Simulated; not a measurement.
# C: response to strain

Aim: deform C (equal xx and yy strain of -1 %) and compute stress, forces and field gradients with LAPW, PAW and all-electron datasets made for the crystal.

Computed with an electronic-structure code (DFT LDA, scalar-relativistic, unless a step's input says otherwise).

**1. The system as given**

Symmetry: Fd-3m, No. 227, cubic system. Conventional cell: a = 3.567 Å, b = 3.567 Å, c = 3.567 Å, α = 90.00°, β = 90.00°, γ = 90.00°. C (site symmetry -43m) is surrounded by 4 C at 1.54 Å.

Coordinates:

```
C
1.0
     0.00000    1.78340    1.78340
     1.78340    0.00000    1.78340
     1.78340    1.78340    0.00000
C
2
Cartesian
  1.7834 1.7834 1.7834
  2.6751 2.6751 2.6751
```

Atoms are numbered in the order of the input: C1, C2.

**2. After the deformation**

Space group Fd-3m before, I4_1/amd after.

**3. Full-potential LAPW**

File input.yaml:

```yaml
crystal:
  lattice:
    - [0.0, 1.765566, 1.7834]
    - [1.765566, 0.0, 1.7834]
    - [1.765566, 1.765566, 0.0]
  atoms:
    - { symbol: C, position: [0.5, 0.5, 0.5] }
    - { symbol: C, position: [0.75, 0.75, 0.75] }
kpoints:
  mp_grid: { grid: [20, 20, 20] }
  band_path:
    path:
      - [0.0, 0.0, 0.0]
      - [0.0, 0.5, 0.5]
      - [0.25, 0.75, 0.5]
      - [0.0, 0.5, 0.0]
      - [0.0, 0.0, 0.0]
      - [0.5, 0.5, 0.0]
      - [0.3725125, 0.6274875, 0.0]
      - [-0.3725125, 0.3725125, 0.0]
      - [0.0, 0.0, 0.0]
    npoints: 5
scf:
  occupations: { method: fermi_dirac, width: 0.08 }
hamiltonian:
  xc: lda
  pseudopotentials: { kind: all_electron, lapw: { basis_error: 0.0005 } }
output:
  forces: true
  stress: true
  eigenvalues: true
```

Started as:

```sh
> dft run input.yaml --threads 1 --pin off --max-ram 3072MiB --backend cpu --events-out ev --progress --plain --runs-dir out
```

What it wrote (excerpt; [...] marks lines left out):

```text
LAPW: plane waves up to 11.445 Å⁻¹, error target 5.0e-4 eV per atom; small_component_spin mean_spin; C in spheres of 0.767 Å, 6 of its electrons in bands, Dirac shells []
[...]
Pseudopotentials: kind: all_electron
Pseudopotential: C, LAPW, valence charge 6, Koelling and Harmon's equation, gaussian nucleus
Functional definition: SPW92
[...]
Crystal: 2 atoms, lattice volume = 11.119 Å³
Basis set: ecut = 499.0406655567241 eV, 283 PW (Γ), exchange–correlation at level 2
Bands: 10, of which v1, the nominal top of the filled ones, is band 6 counted from 1 (5 counted from 0)
Symmetry: 16 space group operations
Space group: I41/amd (ITA 141), of the structure as read, at distance tolerance 2.2e-5 Å
k-points: 641 of 8000
[...]
SCF iter   1: F=—  HF=-2058.716477 eV  |F-HF|=—  |Δ(HF+E_count)|=         —  Δρ=1.43e-1  dr2=1.63e0  ethr=1.36e-2  ⟨swp⟩=2.0  Hψ=47389  notcnv=0
[...]
SCF iter   5: F=-2057.909561 eV  HF=-2057.909561 eV  |F-HF|=7.64e-10  |Δ(HF+E_count)|=   2.40e-7  Δρ=1.71e-5  dr2=1.09e-8  ethr=2.59e-8  ⟨swp⟩=2.1  Hψ=14181  notcnv=0
[...]
NSCF: frozen V_eff on 41 k-points
SCF converged after 5 iterations
Free energy (F): -2057.909561 eV
[...]
E sigma→0 (E₀):  -2057.909561 eV
Fermi energy:    15.788928 eV
[...]
--- Forces (eV/Å), atoms counted from 1 ---
  atom   1  C      0.00000000    -0.00000000     0.00000000
  atom   2  C      0.00000000    -0.00000000     0.00000000
[...]
--- Stress (GPa, compression-positive) ---
       -1.043147       0.000000       0.000000
        0.000000      -1.043147       0.000000
        0.000000       0.000000     -10.661799
  P = ⅓ Tr σ = -4.2494 GPa (-42.494 kbar)
--- Band table (eV; the first three rows and the last of 641) ---
  k-point 0: bands = ["-249.1083", "-249.0945", "-7.8402", "13.6410", "13.7962", "13.7962", "19.3071", "19.3071", "19.4307", "27.7428"]
[...]
```

Run time: 33 s. Hardware: 1 thread of Arm Neoverse V2, shared host; peak memory 0.66 GiB.

This run gives: pressure -4.25 GPa; gap 4.03 eV.

**4. Frozen-core PAW**

File input.yaml:

```yaml
crystal:
  lattice:
    - [0.0, 1.765566, 1.7834]
    - [1.765566, 0.0, 1.7834]
    - [1.765566, 1.765566, 0.0]
  atoms:
    - { symbol: C, position: [0.5, 0.5, 0.5] }
    - { symbol: C, position: [0.75, 0.75, 0.75] }
kpoints:
  mp_grid: { grid: [20, 20, 20] }
scf:
  occupations: { method: fermi_dirac, width: 0.08 }
hamiltonian:
  xc: lda
  pseudopotentials: { kind: paw }
output:
  forces: true
  stress: true
  eigenvalues: true
  efg: { contact_densities: true }
```

Started as:

```sh
> dft run input.yaml --threads 1 --pin off --max-ram 3072MiB --backend cpu --events-out ev --progress --plain --runs-dir out
```

What it wrote (excerpt; [...] marks lines left out):

```text
[...]
Pseudopotentials: kind: paw
Pseudopotential: C, paw, valence charge 4, recommended cutoff 420 eV (normal)
[... 1 set-up line as earlier in the session ...]
[...]
Crystal: 2 atoms, lattice volume = 11.119 Å³
Basis set: ecut = 420 eV, 197 PW (Γ)
Bands: 8, of which v1, the nominal top of the filled ones, is band 4 counted from 1 (3 counted from 0)
[... 2 set-up lines as earlier in the session ...]
k-points: 641 of 8000
[...]
SCF iter   1: F=—  HF=-485.982171 eV  |F-HF|=—  |Δ(HF+E_count)|=         —  Δρ=7.37e-3  dr2=2.19e-3  ethr=1.77e-3  ⟨swp⟩=4.6  Hψ=33042  notcnv=0
[...]
SCF iter   6: F=-485.981540 eV  HF=-485.981540 eV  |F-HF|=1.53e-12  |Δ(HF+E_count)|=   2.22e-9  Δρ=8.80e-7  dr2=1.65e-11  ethr=6.24e-11  ⟨swp⟩=1.3  Hψ=15496  notcnv=0
[...]
SCF converged after 6 iterations
Free energy (F): -485.981540 eV
[...]
E sigma→0 (E₀):  -485.981540 eV
Fermi energy:    15.469839 eV
[...]
--- Forces (eV/Å), atoms counted from 1 ---
  atom   1  C     -0.00000000     0.00000000     0.00000000
  atom   2  C     -0.00000000     0.00000000     0.00000000
[...]
--- Stress (GPa, compression-positive) ---
       -1.178929       0.000000       0.000000
        0.000000      -1.178929       0.000000
        0.000000       0.000000     -10.788940
  P = ⅓ Tr σ = -4.3823 GPa (-43.823 kbar)
--- PAW observables at the nuclei: V_zz in 10²¹ V/m², potentials from the cell's mean, atoms counted from 1 ---
  atom   1  C  V_zz =    +0.050734   η = 0.0000   by run symmetry: allowed
            electrostatic potential = -419.658229 V   contact ρ = 849.705806 e/Å³
  atom   2  C  V_zz =    +0.050734   η = 0.0000   by run symmetry: allowed
            electrostatic potential = -419.658229 V   contact ρ = 849.705806 e/Å³
--- Band table (eV; the first three rows and the last of 641) ---
  k-point 0: bands = ["-8.1713", "13.3217", "13.4803", "13.4803", "18.9844", "18.9844", "19.1055", "27.3798"]
[...]
```

It took 3.8 s on 1 thread of Arm Neoverse V2, shared host; peak memory 0.33 GiB.

This run gives: pressure -4.38 GPa; gap on the k mesh 4.02 eV; Vzz C1 0.05 (η = 0.00) (10²¹ V/m²).

**5. All-electron PAW on datasets made for the crystal**

input.yaml, as its differences from that of step 4:

```diff
@@ -14,3 +14,3 @@
   xc: lda
-  pseudopotentials: { kind: paw }
+  pseudopotentials: { kind: all_electron, datasets: crystal }
 output:
```

Started as:

```sh
> dft run input.yaml --threads 1 --pin off --max-ram 3072MiB --backend cpu --events-out ev --progress --plain --runs-dir out
```

What it wrote (excerpt; [...] marks lines left out):

```text
[...]
[... 1 set-up line as earlier in the session ...]
Pseudopotential: C, paw, valence charge 4, recommended cutoff 560 eV (normal), Koelling and Harmon's equation, gaussian nucleus
[... 1 set-up line as earlier in the session ...]
[...]
Crystal: 2 atoms, lattice volume = 11.119 Å³
Basis set: ecut = 560 eV, 331 PW (Γ)
Bands: 8, of which v1, the nominal top of the filled ones, is band 4 counted from 1 (3 counted from 0)
[... 2 set-up lines as earlier in the session ...]
k-points: 641 of 8000
[...]
SCF iter   1: F=—  HF=-2058.477533 eV  |F-HF|=—  |Δ(HF+E_count)|=         —  Δρ=1.55e-1  dr2=1.81e0  ethr=2.22e-2  ⟨swp⟩=2.0  Hψ=31077  notcnv=0
[...]
SCF iter   6: F=-2057.910009 eV  HF=-2057.910009 eV  |F-HF|=8.49e-9  |Δ(HF+E_count)|=   3.63e-6  Δρ=2.29e-5  dr2=4.20e-9  ethr=2.54e-9  ⟨swp⟩=3.0  Hψ=10057  notcnv=0
[...]
SCF converged after 6 iterations
[...]
  The terms above E_closure are by the made datasets' own strengths, without shells solved beside the bands.
--- Forces (eV/Å), atoms counted from 1 ---
  atom   1  C      0.00000000     0.00000000     0.00000000
  atom   2  C      0.00000000     0.00000000     0.00000000
[...]
--- Stress (GPa, compression-positive) ---
       -1.042474       0.000000       0.000000
        0.000000      -1.042474       0.000000
        0.000000      -0.000000     -10.661550
  P = ⅓ Tr σ = -4.2488 GPa (-42.488 kbar)
--- PAW observables at the nuclei: V_zz in 10²¹ V/m², potentials from the cell's mean, atoms counted from 1 ---
  atom   1  C  V_zz =    +0.045336   η = 0.0000   by run symmetry: allowed
            electrostatic potential = -417.590278 V   contact ρ = 849.860029 e/Å³
  atom   2  C  V_zz =    +0.045336   η = 0.0000   by run symmetry: allowed
            electrostatic potential = -417.590278 V   contact ρ = 849.860029 e/Å³
--- Band table (eV; the first three rows and the last of 641) ---
  k-point 0: bands = ["-7.8403", "13.6408", "13.7960", "13.7960", "19.3069", "19.3069"]
[...]
```

Wall time 19 s (1 thread of Arm Neoverse V2, shared host); peak memory 0.6 GiB.

Result: pressure -4.25 GPa; gap on the k mesh 4.03 eV; Vzz C1 0.05 (η = 0.00) (10²¹ V/m²).

**6. Stress and forces compared**

Stress (GPa, compression positive):

```csv
method,xx,yy,zz,yz,xz,xy
LAPW,-1.04,-1.04,-10.66,0.00,0.00,0.00
PAW,-1.18,-1.18,-10.79,0.00,0.00,0.00
crystal datasets,-1.04,-1.04,-10.66,0.00,0.00,0.00
```

| method | pressure (GPa) | gap on the k mesh (eV) | Vzz C1 (10²¹ V/m²) | SCF cycles, all passes |
| --- | --- | --- | --- | --- |
| LAPW | -4.25 | 4.03 | – | 5 |
| PAW | -4.38 | 4.02 | 0.05 | 6 |
| crystal datasets | -4.25 | 4.03 | 0.05 | 6 |

**7. What came out**

| quantity | value |
| --- | --- |
| pressure | LAPW -4.25, PAW -4.38, crystal datasets -4.25 GPa |
| largest shear or deviatoric stress (LAPW) | 6.41 GPa |

**Reading.** The largest part of the stress beyond the pressure is 6.41 GPa in size, in the zz component; the atoms are carried along and not relaxed. No run of the undeformed cell stands beside it, so the pressure holds what the given cell had before the change. PAW: stress within 0.14 GPa of LAPW. Crystal datasets: stress within 0.01 GPa of LAPW.
